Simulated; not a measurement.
**Sr2NCl: a sublattice displacement scan**

The task, for Sr2NCl: map the energy as every N atom is pushed off its site.

Program: an electronic-structure code. Level of theory: DFT r2SCAN, scalar-relativistic, plane waves, PAW. These are calculated values, not measurements.

**1. The system as given**

The structure is trigonal, space group R-3m (No. 166). Conventional cell: a = 3.889 Å, b = 3.889 Å, c = 20.898 Å, α = 90.00°, β = 90.00°, γ = 120.00°. Around Sr (site symmetry 3m) lie 3 N at 2.61 Å and 3 Cl at 3.10 Å. N (site symmetry -3m) is surrounded by 6 Sr at 2.61 Å. Cl (site symmetry -3m) is surrounded by 6 Sr at 3.10 Å.

Structure file:

```
Sr N Cl
1.0
     1.94430    1.12254    6.96590
    -1.94430    1.12254    6.96590
     0.00000   -2.24508    6.96590
Sr N Cl
2 1 1
Direct
  0.23080 0.23080 0.23080
  0.76920 0.76920 0.76920
  0.50000 0.50000 0.50000
  0.00000 0.00000 0.00000
```

No relaxation comes first: the listed cell is the starting point.

**2. The reference cell**

The reference gives a free energy of -8585.2904 eV, pressure 0.40 GPa, largest force 0.097 eV/Å and gap on the mesh 2.14 eV. It was computed beforehand with the settings of the runs below.

**3. Next: a sublattice displacement scan**

Every N atom is moved by x along the Cartesian unit vector (1.000, 0.000, 0.000); the cell and all other atoms stay fixed. 

**4. At x = -0.300 Å**

File input.yaml:

```yaml
crystal:
  lattice:
    - [1.9442986176, 1.1225413302, 6.9659]
    - [-1.9442986176, 1.1225413302, 6.9659]
    - [0.0, -2.2450826605, 6.9659]
  atoms:
    - { symbol: Sr, position: [0.2308, 0.2308, 0.2308] }
    - { symbol: Sr, position: [0.7692, 0.7692, 0.7692] }
    - { symbol: "N", position: [0.422851357, 0.577148643, 0.5] }
    - { symbol: Cl, position: [0.0, 0.0, 0.0] }
basis:
  ecutwfc: 500
kpoints:
  mp_grid: { grid: [12, 12, 12] }
hamiltonian:
  xc: r2scan
scf:
  occupations: { method: gaussian, width: 0.05 }
output:
  forces: true
  stress: true
  eigenvalues: true
```

Run with:

```console
> dft run input.yaml --threads 1 --pin off --max-ram 2560MiB --backend cpu --events-out ev --progress --plain --runs-dir out
```

What it wrote, cut to the lines that bear on the results:

```text
Warning: RAYON_NUM_THREADS=1 ignored (pool sized by the plan → 1); use --threads N
[...]
Pseudopotentials: kind: paw
Pseudopotential: Sr, paw, valence charge 10, recommended cutoff 500 eV (meta_gga), Sr.paw
Pseudopotential: N, paw, valence charge 5, recommended cutoff 500 eV (meta_gga), N.paw
Pseudopotential: Cl, paw, valence charge 7, recommended cutoff 500 eV (meta_gga), Cl.paw
Functional definition: r2SCAN
[...]
Crystal: 4 atoms, lattice volume = 91.221 Å³
Basis set: ecut = 500 eV, 2317 PW (Γ), FFT grids on a1−a3, a2−a3, a3, exchange–correlation on 120×120×216 points (64 copies of the dense FFT grid, shifted against one another)
Bands: 20, of which v1, the nominal top of the filled ones, is band 16 counted from 1 (15 counted from 0)
Symmetry: 2 space group operations
Space group: C2 (ITA 5), of the structure as read, at distance tolerance 4.5e-5 Å
k-points: 476 of 1728 (time reversal used)
[...]
SCF iter   1: F=—  HF=-8585.008618 eV  |F-HF|=—  |Δ(HF+E_count)|=         —  Δρ=6.19e-3  dr2=5.70e-2  dr2_τ=8.19e-2  ethr=1.77e-3  ⟨swp⟩=9.1  Hψ=67349  notcnv=0
[...]
SCF iter   7: F=-8585.137599 eV  HF=-8585.137599 eV  |F-HF|=7.68e-9  |Δ(HF+E_count)|=   1.58e-8  Δρ=5.96e-6  dr2=3.38e-8  dr2_τ=5.70e-9  ethr=3.13e-10  ⟨swp⟩=7.4  Hψ=54143  notcnv=0
[...]
SCF converged after 7 iterations
Free energy (F): -8585.137599 eV
[...]
E sigma→0 (E₀):  -8585.137599 eV
Fermi energy:    8.678301 eV
[...]
--- Forces (eV/Å), atoms counted from 1 ---
  atom   1  Sr    -0.47534799     0.23145829     0.19494638
  atom   2  Sr    -0.47534799    -0.23145829    -0.19494638
  atom   3  N      1.09378677     0.00000000     0.00000000
  atom   4  Cl    -0.14315130     0.00000000     0.00000000
[...]
--- Stress (GPa, compression-positive) ---
        1.429065       0.000000       0.000000
        0.000000       0.908086       1.193339
        0.000000       1.193339       2.003394
  P = ⅓ Tr σ = 1.4468 GPa (14.468 kbar)
--- Band table (eV; the first three rows and the last of 476) ---
  k-point 0: bands = ["-27.5053", "-27.4086", "-10.2923", "-8.8921", "-8.8137", "-8.8013", "-8.7576", "-8.6692", "-8.6593", "-3.5703", "2.2339", "3.3475", "3.3530", "6.6221", "7.3286", "7.3374", "10.1148", "11.4886", "12.0864", "12.2923"]
[...]
```

It took 3.4 min on 1 thread of Arm Neoverse V1, shared host; peak memory 1.2 GiB.

**5. Point x = 0.225 Å**

Edit input.yaml of step 4 so:

```diff
@@ -8,3 +8,3 @@
     - { symbol: Sr, position: [0.7692, 0.7692, 0.7692] }
-    - { symbol: "N", position: [0.422851357, 0.577148643, 0.5] }
+    - { symbol: "N", position: [0.5578614823, 0.4421385177, 0.5] }
     - { symbol: Cl, position: [0.0, 0.0, 0.0] }
```

Run with:

```console
> dft run input.yaml --threads 1 --pin off --max-ram 2560MiB --backend cpu --events-out ev --progress --plain --runs-dir out
```

What it wrote, cut to the lines that bear on the results:

```text
Warning: RAYON_NUM_THREADS=1 ignored (pool sized by the plan → 1); use --threads N
[...]
Pseudopotentials: kind: paw
Pseudopotential: Sr, paw, valence charge 10, recommended cutoff 500 eV (meta_gga), Sr.paw
Pseudopotential: N, paw, valence charge 5, recommended cutoff 500 eV (meta_gga), N.paw
Pseudopotential: Cl, paw, valence charge 7, recommended cutoff 500 eV (meta_gga), Cl.paw
Functional definition: r2SCAN
[...]
Crystal: 4 atoms, lattice volume = 91.221 Å³
Basis set: ecut = 500 eV, 2317 PW (Γ), FFT grids on a1−a3, a2−a3, a3, exchange–correlation on 120×120×216 points (64 copies of the dense FFT grid, shifted against one another)
Bands: 20, of which v1, the nominal top of the filled ones, is band 16 counted from 1 (15 counted from 0)
Symmetry: 2 space group operations
Space group: C2 (ITA 5), of the structure as read, at distance tolerance 4.5e-5 Å
k-points: 476 of 1728 (time reversal used)
[...]
SCF converged after 7 iterations
Free energy (F): -8585.207289 eV
[...]
E sigma→0 (E₀):  -8585.207289 eV
Fermi energy:    8.660939 eV
[...]
--- Forces (eV/Å), atoms counted from 1 ---
  atom   1  Sr     0.33149972     0.12900555     0.06539944
  atom   2  Sr     0.33149972    -0.12900555    -0.06539944
  atom   3  N     -0.77201430     0.00000000     0.00000000
  atom   4  Cl     0.10907458     0.00000000     0.00000000
[...]
--- Stress (GPa, compression-positive) ---
        0.906737       0.000000       0.000000
        0.000000       0.597664       0.667546
        0.000000       0.667546       1.433369
  P = ⅓ Tr σ = 0.9793 GPa (9.793 kbar)
--- Band table (eV; the first three rows and the last of 476) ---
  k-point 0: bands = ["-27.5168", "-27.4214", "-10.2959", "-8.8775", "-8.8087", "-8.7979", "-8.7678", "-8.6805", "-8.6736", "-3.5794", "2.2240", "3.3366", "3.3396", "6.6502", "7.3562", "7.3637", "10.1230", "11.4769", "12.1646", "12.2808"]
[...]
```

Run time: 3.4 min. Hardware: 1 thread of Arm Neoverse V1, shared host; peak memory 1.2 GiB.

**6. Point x = -0.150 Å**

Edit input.yaml of step 5 so:

```diff
@@ -8,3 +8,3 @@
     - { symbol: Sr, position: [0.7692, 0.7692, 0.7692] }
-    - { symbol: "N", position: [0.5578614823, 0.4421385177, 0.5] }
+    - { symbol: "N", position: [0.4614256785, 0.5385743215, 0.5] }
     - { symbol: Cl, position: [0.0, 0.0, 0.0] }
@@ -22 +22,5 @@
   eigenvalues: true
+  write_density: true
+  write_potential: true
+  elf: true
+  volumetric_format: npy
```

Run with:

```console
> dft run input.yaml --threads 1 --pin off --max-ram 2560MiB --backend cpu --events-out ev --progress --plain --runs-dir out
```

What it wrote:

```text
Warning: RAYON_NUM_THREADS=1 ignored (pool sized by the plan → 1); use --threads N
basis.fft_grid_basis auto: the FFT boxes are laid along the combinations [[1, -1, 0], [0, 1, 0], [0, -1, 1]] of the cell's own vectors, 3.889, 7.319 and 3.889 Å long. The dense box has 30×54×30 points. Along the cell's own vectors, as sized, it would have 54×54×54, 3.24 times as many. Of the 2 symmetry operations that the crystal satisfies within crystal.symmetry.tolerance (time reversal apart; of a slab, those that keep its plane) the dense box along the cell's own vectors carries 2, and the one as laid loses 1 of those. basis.fft_grid_basis: typed keeps the cell's own vectors: state it where this run's energies or levels are differenced outside the engine with another run's, or held beside a run that keeps those vectors. Those combinations have planes normal to reciprocal vector 3, as the cell's own vectors have. Each planar average written beside output.write_density, output.write_potential has a row for each plane of the box: 30. The volumetric files lie along those combinations, not along the cell's own vectors: a cube or XSF file states them, and fields.json those of NumPy files.
Engine: dft, aarch64-unknown-linux-gnu
Pseudopotentials: kind: paw
Pseudopotential: Sr, paw, valence charge 10, recommended cutoff 500 eV (meta_gga), Sr.paw
Pseudopotential: N, paw, valence charge 5, recommended cutoff 500 eV (meta_gga), N.paw
Pseudopotential: Cl, paw, valence charge 7, recommended cutoff 500 eV (meta_gga), Cl.paw
Functional definition: r2SCAN
  parameter k0 = 0.174
  parameter k1 = 0.065
  parameter a1 = 4.9479
  exchange = r2scan_x(k0 = k0, k1 = k1, a1 = a1)
  correlation = r2scan_c
Crystal: 4 atoms, lattice volume = 91.221 Å³
Basis set: ecut = 500 eV, 2317 PW (Γ), FFT grids on a1−a2, a2, −a2+a3, exchange–correlation on 120×216×120 points (64 copies of the dense FFT grid, shifted against one another)
Bands: 20, of which v1, the nominal top of the filled ones, is band 16 counted from 1 (15 counted from 0)
Symmetry: 2 space group operations
Space group: C2 (ITA 5), of the structure as read, at distance tolerance 4.5e-5 Å
k-points: 476 of 1728 (time reversal used)
Non-local potential: Sr, projectors of the file, l = 0: 3, l = 1: 2, l = 2: 2
Non-local potential: N, projectors of the file, l = 0: 2, l = 1: 2, l = 2: 1
Non-local potential: Cl, projectors of the file, l = 0: 2, l = 1: 2, l = 2: 2
PAW form: soft (Blöchl's): semilocal exchange-correlation on the pseudo side does not see the compensation charge
PAW frozen core: Sr, regenerated for the run's functional (the file was generated under x = pbe(κ = 0.804, μ = 0.2195149727645171), c = pbe(β = 0.06672455060314922))
PAW frozen core: N, regenerated for the run's functional (the file was generated under x = pbe(κ = 0.804, μ = 0.2195149727645171), c = pbe(β = 0.06672455060314922))
PAW frozen core: Cl, regenerated for the run's functional (the file was generated under x = pbe(κ = 0.804, μ = 0.2195149727645171), c = pbe(β = 0.06672455060314922))
PAW one-centre angular grid: Sr, 302 points (default); XC on 160 Gauss nodes
PAW one-centre angular grid: N, 302 points (default); XC on 160 Gauss nodes
PAW one-centre angular grid: Cl, 302 points (default); XC on 160 Gauss nodes
Initial density: superposition of atomic densities (neutral atoms: chi_scale 0, normalization atom), corrected by the library's trained network
Initial wavefunctions: pseudopotential atomic-orbital guess
Functional: x = r2scan, c = r2scan; τ floored in thin density (d = 2e-4 eV/Å³)
SCF iter   1: F=—  HF=-8585.127967 eV  |F-HF|=—  |Δ(HF+E_count)|=         —  Δρ=6.32e-3  dr2=6.09e-2  dr2_τ=7.83e-2  ethr=1.77e-3  ⟨swp⟩=9.2  Hψ=67071  notcnv=0
preconditioner: auto → Resta (q_TF=auto, 2.291 Å⁻¹)  ε∞=2.9  [insulator: Δε(μ)=2.378 eV  Ē_g=14.765 eV  σ=0.050 eV  W_gap=1.00  n_scr=22 (ndim 8)  ℏωp=20.6 eV  f_vac=0.003  D(μ)=0.00/eV (n_scr^D=0)  ε∞_Penn≈2.9]
SCF iter   2: F=—  HF=-8585.254161 eV  |F-HF|=—  |Δ(HF+E_count)|=   1.26e-1  Δρ=4.27e-3  dr2=7.64e-3  dr2_τ=2.88e-3  ethr=1.90e-4  ⟨swp⟩=3.1  Hψ=22647  notcnv=0
SCF iter   3: F=—  HF=-8585.254636 eV  |F-HF|=—  |Δ(HF+E_count)|=   4.74e-4  Δρ=1.87e-3  dr2=2.25e-3  dr2_τ=1.92e-4  ethr=2.39e-5  ⟨swp⟩=2.0  Hψ=13668  notcnv=0
SCF iter   4: F=—  HF=-8585.254466 eV  |F-HF|=—  |Δ(HF+E_count)|=   1.69e-4  Δρ=8.14e-4  dr2=3.26e-4  dr2_τ=3.21e-5  ethr=7.02e-6  ⟨swp⟩=2.0  Hψ=10867  notcnv=0
SCF iter   5: F=—  HF=-8585.254409 eV  |F-HF|=—  |Δ(HF+E_count)|=   5.74e-5  Δρ=2.12e-4  dr2=2.54e-5  dr2_τ=2.13e-6  ethr=1.02e-6  ⟨swp⟩=2.1  Hψ=15763  notcnv=0
SCF iter   6: F=—  HF=-8585.254406 eV  |F-HF|=—  |Δ(HF+E_count)|=   3.00e-6  Δρ=3.50e-5  dr2=7.89e-7  dr2_τ=6.65e-8  ethr=7.92e-8  ⟨swp⟩=2.0  Hψ=14974  notcnv=0
```

Run time: 4.1 min. Hardware: 1 thread of Arm Neoverse V1, shared host.

Time ran out before the run ended; nothing from it is used below.

**7. All points together**

| point | energy above the reference (meV/cell) | pressure (GPa) | largest force (eV/Å) |
| --- | --- | --- | --- |
| x = -0.300 Å | 152.8 | 1.4 | 1.09 |
| x = 0.225 Å | 83.1 | 1.0 | 0.77 |

**8. Outcome**

| quantity | value |
| --- | --- |
| points finished | 2 |
| costliest of them | 152.8 meV/cell at x = -0.300 Å |

What this shows: No fit is made from so few points.
